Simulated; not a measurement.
# GePNH (sextet): one geometry, many settings

What do other methods and options give for GePNH (sextet) at this geometry, and how long do they take?

The runs use an electronic-structure code, Gaussian basis; the settings change from run to run.

31 further runs of the same task are left out: 7 for a known fault of the program, 8 that didn't finish, 16 set aside as unsound or not needed.

### 1 The geometry

The geometry is a PBE0/def2-TZVP stationary point (not a proven minimum) of the parent state, kept for this charge and spin. No spin-orbit coupling is included. The filled d shell of Ge may be among the frozen orbitals whatever the setting's name suggests; the logs give the count.

4 atoms, charge 0, spin multiplicity 6.

Atoms are counted from 1 here; the program's logs count them from 0.

Bond lengths: Ge1–P2 2.340 Å, P2–N3 1.544 Å, N3–H4 1.008 Å. Angles: Ge1–P2–N3 112.6°, P2–N3–H4 134.4°.

### 2 CASSCF(7,6)/6-31G

File in.yaml:

```yaml
crystal:
  periodic: [false, false, false]
  atoms:
    - {symbol: Ge, position_ang: [0.000000, -0.088165, 1.003333]}
    - {symbol: P, position_ang: [0.000000, 0.538146, -1.251469]}
    - {symbol: N, position_ang: [0.000000, -0.676259, -2.205119]}
    - {symbol: H, position_ang: [0.000000, -0.785688, -3.207505]}
basis:
  gaussian: {orbitals: 6-31G, fitting: {mean_field: def2-universal-jkfit}}
magnetization: {spin_polarized: false, initial_magnetization: 5}
correlation: {active_space: {window: {electrons: 7, orbitals: 6}}}
scf: {lower_state_search: off}
```

The run is started by

```bash
$ dft run in.yaml --threads 1 --pin off --events-out ev --progress --plain --max-ram 2393MiB
```

Standard output:

```text
Functional definition: HF
  name "HF"
  cite "Fock, Z. Phys. 61, 126 (1930) doi:10.1007/BF01340294"
  parent pbe
  exchange = exact_x
  correlation = 0
these checks for a lower state are left out or cut short: stability, starts, cluster_reference, orbital_swaps, neighbouring_geometries, increment
489 factors; integrals over basis functions are off by at most 2.3e-2 eV
mean field evaluation 1: about -67224.1054 eV, gradient 1.9e1 eV
mean field evaluation 2: about -67225.0731 eV, gradient 1.9e1 eV
mean field evaluation 4: about -67226.4098 eV, gradient 1.8e0 eV
mean field evaluation 8: about -67226.5031 eV, gradient 2.4e-3 eV
mean field -67226.50311012 eV, -2470.5284215366 hartree, gradient 2.1e-6 eV, S^2 8.750000; 0 other end points of the search recorded, 0 dependent functions left out
reference -67226.50311012 eV, -2470.5284215366 hartree; 30, 25 occupied and 23, 28 virtual orbitals, 489 factors
state -67226.50311012 eV, -2470.5284215366 hartree
Total energy: -67226.50311012 eV, -2470.5284215366 hartree
Checks for a lower state left out: stability, starts, cluster_reference, orbital_swaps, neighbouring_geometries, increment
```

Run time: 0.48 s. Hardware: 1 thread of Arm Neoverse V2, shared host.

From the report: 6 determinants; active occupations 2.00, 1.00, 1.00, 1.00, 1.00, 1.00. With so small a space the active step adds no correlation: the energy is the mean field's.

### 3 MP2 on UHF/def2-SVP

File in.yaml:

```yaml
crystal:
  periodic: [false, false, false]
  atoms:
    - {symbol: Ge, position_ang: [0.000000, -0.088165, 1.003333]}
    - {symbol: P, position_ang: [0.000000, 0.538146, -1.251469]}
    - {symbol: N, position_ang: [0.000000, -0.676259, -2.205119]}
    - {symbol: H, position_ang: [0.000000, -0.785688, -3.207505]}
basis:
  gaussian: {orbitals: def2-SVP}
magnetization: {spin_polarized: true, initial_magnetization: 5}
correlation: {method: mp2, electrons: outside_noble_gas}
scf: {lower_state_search: light}
output: {forces: true}
```

Same command.

Standard output:

```text
Functional definition: HF
  name "HF"
  cite "Fock, Z. Phys. 61, 126 (1930) doi:10.1007/BF01340294"
  parent pbe
  exchange = exact_x
  correlation = 0
669 factors; integrals over basis functions are off by at most 9.9e-4 eV
mean field evaluation 1: about -67224.8633 eV, gradient 1.4e1 eV
mean field evaluation 2: about -67224.8682 eV, gradient 1.4e1 eV
mean field evaluation 4: about -67226.6449 eV, gradient 3.1e0 eV
mean field evaluation 8: about -67226.9409 eV, gradient 2.2e-1 eV
mean field evaluation 16: about -67226.6340 eV, gradient 5.0e-1 eV
mean field evaluation 32: about -67216.8787 eV, gradient 2.0e1 eV
mean field evaluation 64: about -67226.6332 eV, gradient 5.3e-1 eV
mean field evaluation 96: about -67226.6362 eV, gradient 7.8e-2 eV
mean field evaluation 128: about -67222.7607 eV, gradient 6.7e0 eV
mean field -67226.94293292 eV, -2470.5445847264 hartree, gradient 6.1e-6 eV, S^2 8.779276; 14 other end points of the search recorded, 0 dependent functions left out
20 core orbitals not correlated: weight in the atoms' cores, before any rotation towards them, 1.000 or more for the frozen orbitals, at most 0.000 for the correlated occupied ones
reference -67226.94293292 eV, -2470.5445847264 hartree; 10, 5 occupied and 39, 44 virtual orbitals, 669 factors
second order -7.38891419 eV of doubles, -0.00000000 eV of singles
the calculation of the forces begins
Total energy: -67234.33184711 eV, -2470.8161223144 hartree
Atom 0 at     0.000000    -0.088165     1.003333 Å, force    -0.000000    -0.327966    -0.137227 eV/Å
Atom 1 at     0.000000     0.538146    -1.251469 Å, force    -0.000000     3.920177     2.208974 eV/Å
Atom 2 at     0.000000    -0.676259    -2.205119 Å, force     0.000000    -3.640860    -1.746738 eV/Å
Atom 3 at     0.000000    -0.785688    -3.207505 Å, force    -0.000000     0.048649    -0.325008 eV/Å
Dipole moment:    -0.000000    -0.037142    -0.252089 e Å
```

Wall time 13 s (1 thread of Arm Neoverse V2, shared host).

From the report: ⟨S²⟩ of the determinant 8.779 (pure sextet: 8.75).

### 4 BCCD(T)/cc-pVDZ

File in.yaml:

```yaml
crystal:
  periodic: [false, false, false]
  atoms:
    - {symbol: Ge, position_ang: [0.000000, -0.088165, 1.003333]}
    - {symbol: P, position_ang: [0.000000, 0.538146, -1.251469]}
    - {symbol: N, position_ang: [0.000000, -0.676259, -2.205119]}
    - {symbol: H, position_ang: [0.000000, -0.785688, -3.207505]}
basis:
  gaussian: {orbitals: cc-pVDZ}
magnetization: {spin_polarized: false, initial_magnetization: 5}
hamiltonian: {xc: {name: B3LYP}, pseudopotentials: {relativity: scalar}}
correlation: {method: bccd_t, electrons: outside_noble_gas, diis_vectors: 12}
scf: {lower_state_search: off}
```

Same command.

Standard output:

```text
Functional definition: B3LYP
  name "B3LYP"
  cite "Stephens, Devlin, Chabalowski & Frisch, J. Phys. Chem. 98, 11623 (1994) doi:10.1021/j100096a001"
  cite "Becke, Phys. Rev. A 38, 3098 (1988) doi:10.1103/PhysRevA.38.3098"
  cite "Lee, Yang & Parr, Phys. Rev. B 37, 785 (1988) doi:10.1103/PhysRevB.37.785"
  cite "Vosko, Wilk & Nusair, Can. J. Phys. 58, 1200 (1980) doi:10.1139/p80-159"
  parameter a0 = 0.2
  parameter ax = 0.72
  parameter ac = 0.81
  exchange = (1 - a0 - ax)*slater_x + ax*b88_x + a0*exact_x
  correlation = (1 - ac)*vwn_rpa_c + ac*lyp_c
these checks for a lower state are left out or cut short: stability, starts, cluster_reference, orbital_swaps, neighbouring_geometries, increment
702 factors; integrals over basis functions are off by at most 1.3e-3 eV
mean field evaluation 1: about -67787.0291 eV, gradient 4.8e1 eV
mean field evaluation 2: about -67787.1148 eV, gradient 4.8e1 eV
mean field evaluation 4: about -67789.8013 eV, gradient 2.4e1 eV
mean field evaluation 8: about -67793.3388 eV, gradient 1.3e0 eV
mean field evaluation 16: about -67793.3510 eV, gradient 3.5e-3 eV
mean field -67793.35095171 eV, -2491.3596954915 hartree, gradient 4.7e-6 eV, S^2 8.750000; 0 other end points of the search recorded, 0 dependent functions left out
20 core orbitals not correlated: weight in the atoms' cores, before any rotation towards them, 0.999 or more for the frozen orbitals, at most 0.000 for the correlated occupied ones
reference -67722.67685011 eV, -2488.7624701625 hartree; 10, 5 occupied and 34, 39 virtual orbitals, 702 factors
second order -8.33889836 eV of doubles, -0.50499997 eV of singles
cycle   1  -8.98241087 eV  change   -1.4e-1 eV  update   9.9e-2
cycle   2  -9.24339752 eV  change   -2.6e-1 eV  update   3.4e-2
cycle   3  -9.32038271 eV  change   -7.7e-2 eV  update   1.9e-2
cycle   4  -9.32991632 eV  change   -9.5e-3 eV  update   1.1e-2
cycle   5  -9.32714879 eV  change    2.8e-3 eV  update   9.2e-3
cycle   6  -9.32201449 eV  change    5.1e-3 eV  update   5.7e-3
cycle   7  -9.31724704 eV  change    4.8e-3 eV  update   2.9e-3
cycle   8  -9.31634336 eV  change    9.0e-4 eV  update   1.2e-3
cycle   9  -9.31631884 eV  change    2.5e-5 eV  update   5.4e-4
cycle  10  -9.31627248 eV  change    4.6e-5 eV  update   2.8e-4
cycle  11  -9.31618800 eV  change    8.4e-5 eV  update   1.1e-4
cycle  12  -9.31626005 eV  change   -7.2e-5 eV  update   4.3e-5
cycle  13  -9.31625897 eV  change    1.1e-6 eV  update   1.6e-5
perturbative correction -0.34536556 eV, -0.0126919503 hartree
Total energy: -67732.33847464 eV, -2489.1175283150 hartree
Relativity: scalar
Checks for a lower state left out: stability, starts, cluster_reference, orbital_swaps, neighbouring_geometries, increment
```

Wall time 4.4 s (1 thread of Arm Neoverse V2, shared host).

From the report: correlation -9.6616 eV; largest double amplitude 0.06.

### 5 BCCD(T) on ROHF/6-31G

File in.yaml:

```yaml
crystal:
  periodic: [false, false, false]
  atoms:
    - {symbol: Ge, position_ang: [0.000000, -0.088165, 1.003333]}
    - {symbol: P, position_ang: [0.000000, 0.538146, -1.251469]}
    - {symbol: N, position_ang: [0.000000, -0.676259, -2.205119]}
    - {symbol: H, position_ang: [0.000000, -0.785688, -3.207505]}
basis:
  gaussian: {orbitals: 6-31G}
magnetization: {spin_polarized: false, initial_magnetization: 5}
correlation: {method: bccd_t, electrons: outside_noble_gas}
output: {forces: true}
```

Same command.

Standard output:

```text
Functional definition: HF
  name "HF"
  cite "Fock, Z. Phys. 61, 126 (1930) doi:10.1007/BF01340294"
  parent pbe
  exchange = exact_x
  correlation = 0
554 factors; integrals over basis functions are off by at most 4.1e-4 eV
mean field evaluation 1: about -67223.9467 eV, gradient 1.9e1 eV
mean field evaluation 2: about -67224.1093 eV, gradient 1.9e1 eV
mean field evaluation 4: about -67226.2219 eV, gradient 2.9e0 eV
mean field evaluation 8: about -67226.4771 eV, gradient 9.8e-1 eV
mean field evaluation 16: about -67226.5070 eV, gradient 2.4e-6 eV
mean field evaluation 32: about -67224.0416 eV, gradient 7.0e0 eV
mean field evaluation 64: about -67223.0265 eV, gradient 8.3e0 eV
mean field evaluation 96: about -67226.0520 eV, gradient 4.0e-1 eV
mean field evaluation 128: about -67226.0579 eV, gradient 2.8e-6 eV
mean field evaluation 160: about -67226.0578 eV, gradient 4.4e-2 eV
mean field evaluation 192: about -67222.5256 eV, gradient 7.1e-3 eV
mean field evaluation 224: about -67220.1297 eV, gradient 4.5e0 eV
mean field evaluation 256: about -67223.0836 eV, gradient 2.4e-2 eV
mean field evaluation 288: about -67223.3630 eV, gradient 1.3e0 eV
mean field evaluation 320: about -67221.5420 eV, gradient 6.8e0 eV
mean field evaluation 352: about -67220.0820 eV, gradient 3.3e-3 eV
mean field evaluation 384: about -67219.3624 eV, gradient 3.3e-1 eV
mean field evaluation 416: about -67223.2080 eV, gradient 1.8e0 eV
mean field evaluation 448: about -67223.0836 eV, gradient 2.4e-3 eV
mean field evaluation 480: about -67222.5974 eV, gradient 1.2e0 eV
mean field evaluation 512: about -67226.3321 eV, gradient 1.7e0 eV
mean field evaluation 544: about -67222.2408 eV, gradient 3.5e0 eV
mean field evaluation 576: about -67220.0812 eV, gradient 6.3e-1 eV
mean field evaluation 608: about -67219.7496 eV, gradient 1.0e1 eV
mean field evaluation 640: about -67226.5070 eV, gradient 2.9e-3 eV
mean field evaluation 672: about -67222.5280 eV, gradient 1.5e0 eV
mean field evaluation 704: about -67221.7232 eV, gradient 1.9e0 eV
mean field evaluation 736: about -67221.6292 eV, gradient 2.4e0 eV
mean field evaluation 768: about -67220.0823 eV, gradient 5.5e-1 eV
mean field -67226.50698488 eV, -2470.5285639313 hartree, gradient 2.4e-6 eV, S^2 8.750000; 13 other end points of the search recorded, 0 dependent functions left out
mean field evaluation 800: about -67226.7019 eV, gradient 1.9e-1 eV
mean field evaluation 832: about -67226.2827 eV, gradient 3.3e-1 eV
determinant -67226.50698488 eV, -2470.5285639313 hartree, with singles and doubles -67231.38622462 eV, -2470.7078726845 hartree
determinant -67226.05787196 eV, -2470.5120593359 hartree, with singles and doubles -67230.53665983 eV, -2470.6766517542 hartree
determinant -67223.37997198 eV, -2470.4136483268 hartree, with singles and doubles -67228.71592840 eV, -2470.6097411083 hartree
determinant -67223.08359002 eV, -2470.4027564907 hartree, with singles and doubles -67227.75720282 eV, -2470.5745085933 hartree
20 core orbitals not correlated: weight in the atoms' cores, before any rotation towards them, 0.999 or more for the frozen orbitals, at most 0.000 for the correlated occupied ones
reference -67226.50698488 eV, -2470.5285639313 hartree; 10, 5 occupied and 23, 28 virtual orbitals, 554 factors
second order -4.01274315 eV of doubles, -0.10690385 eV of singles
cycle   1  -4.86741880 eV  change    1.2e-2 eV  update   2.3e-2
cycle   2  -4.87502360 eV  change   -7.6e-3 eV  update   9.6e-3
cycle   3  -4.86658461 eV  change    8.4e-3 eV  update   7.6e-3
cycle   4  -4.86297777 eV  change    3.6e-3 eV  update   4.9e-3
cycle   5  -4.86434254 eV  change   -1.4e-3 eV  update   2.5e-3
cycle   6  -4.86385974 eV  change    4.8e-4 eV  update   1.2e-3
cycle   7  -4.86391402 eV  change   -5.4e-5 eV  update   4.9e-4
cycle   8  -4.86393963 eV  change   -2.6e-5 eV  update   1.9e-4
cycle   9  -4.86390948 eV  change    3.0e-5 eV  update   7.3e-5
cycle  10  -4.86390173 eV  change    7.8e-6 eV  update   3.0e-5
cycle  11  -4.86390198 eV  change   -2.5e-7 eV  update   1.2e-5
cycle  12  -4.86389955 eV  change    2.4e-6 eV  update   4.5e-6
cycle  13  -4.86389980 eV  change   -2.4e-7 eV  update   1.8e-6
cycle  14  -4.86390031 eV  change   -5.1e-7 eV  update   7.9e-7
cycle  15  -4.86390056 eV  change   -2.5e-7 eV  update   4.1e-7
cycle  16  -4.86390062 eV  change   -6.1e-8 eV  update   1.8e-7
perturbative correction -0.15262429 eV, -0.0056088393 hartree
the calculation of the forces begins
mean field evaluation 864: about -67226.5070 eV, gradient 2.5e-6 eV
Total energy: -67231.52350979 eV, -2470.7129178214 hartree
Atom 0 at     0.000000    -0.088165     1.003333 Å, force     0.000000    -0.601100     1.033820 eV/Å
Atom 1 at     0.000000     0.538146    -1.251469 Å, force    -0.000000     7.576314     3.995155 eV/Å
Atom 2 at     0.000000    -0.676259    -2.205119 Å, force     0.000000    -6.777049    -4.704909 eV/Å
Atom 3 at     0.000000    -0.785688    -3.207505 Å, force    -0.000000    -0.198165    -0.324066 eV/Å
Dipole moment:     0.000000    -0.073005    -0.227356 e Å
```

Run time: 17 s. Hardware: 1 thread of Arm Neoverse V2, shared host.

From the report: correlation -5.0165 eV; largest double amplitude 0.06.

(Continued in part 2 of 2.)
